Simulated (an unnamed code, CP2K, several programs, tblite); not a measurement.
Energy against volume for a 2-atom cell of CaO from a published structure, at fixed shape and fractional coordinates, computed by several methods (PBE and r2SCAN, where shown, with plane waves in the unnamed code); the cell shown is that of r2SCAN. It is cubic, Fm-3m (No. 225); conventional cell a = 4.795 Å, 13.78 Å³ an atom. Ca is surrounded by 6 O at 2.40 Å; O is surrounded by 6 Ca at 2.40 Å. Spin-unpolarised calculation; the starting structure is a published one, and the numbers are computed. Energies count from each curve's lowest point; fits are third-order Birch-Murnaghan.

```yaml
crystal:
  lattice:
    - [0.00000, 2.39755, 2.39755]
    - [2.39755, 0.00000, 2.39755]
    - [2.39755, 2.39755, 0.00000]
  atoms:
    - { symbol: Ca, position: [0.00000, 0.00000, 0.00000] }
    - { symbol: O, position: [0.50000, 0.50000, 0.50000] }
```

GFN2-xTB (tblite), on the shape of the cell shown, as a cluster of 64 atoms at the zone centre:
```
V (Å³/atom)  E (meV/atom)
     12.128          0.00
     12.955        122.59
     13.782        242.81
     14.609        355.82
     15.435        460.41
```
This method gives a far smaller gap than DFT in a full basis, or none.
The lowest point is an end point, so the minimum isn't bracketed.

Task: r2SCAN, on the shape of its own relaxed cell, gives

| V (Å³/atom) | E (meV/atom) |
| --- | --- |
| 12.955 | 20.10 |
| 13.368 | 4.73 |
| 13.782 | 0.00 |
| 14.195 | 4.34 |
| 14.609 | 16.41 |

What equilibrium volume and bulk modulus follow?

Result: V₀ = 13.78 Å³ an atom and B₀ = 117 GPa.

PBE/SZV (CP2K), on the shape of the cell shown:
```csv
V (Å³/atom),E (meV/atom)
12.128,671.76
12.955,406.83
13.782,218.93
14.609,87.21
15.435,0.00
```
The lowest point is an end point, so the minimum isn't bracketed.

PBE/DZVP (CP2K), on the shape of the cell shown:

| V (Å³/atom) | E (meV/atom) |
| --- | --- |
| 12.128 | 137.71 |
| 12.955 | 46.30 |
| 13.782 | 5.19 |
| 14.609 | 0.00 |
| 15.435 | 22.86 |

V₀ = 14.31 Å³ an atom and B₀ = 101 GPa.

Task: PBE, on the shape of its own relaxed cell, gives
```tsv
V (Å³/atom)	E (meV/atom)
13.241	18.91
13.663	4.56
14.086	0.00
14.508	3.85
14.931	14.78
```
What equilibrium volume and bulk modulus follow?

Result: V₀ = 14.09 Å³ an atom and B₀ = 105 GPa.

Wall time of the runs, where recorded: PBE single point in the unnamed code (5 runs, 2 atoms), 0.49 to 0.51 s each on 2 threads; r2SCAN single point in the unnamed code (5 runs, 2 atoms), 1.1 to 1.3 s each on 2 threads. They ran on Arm Neoverse V1. Each time covers all that its run computed. The hosts were shared, so the times are rough. The unnamed code was a development build.
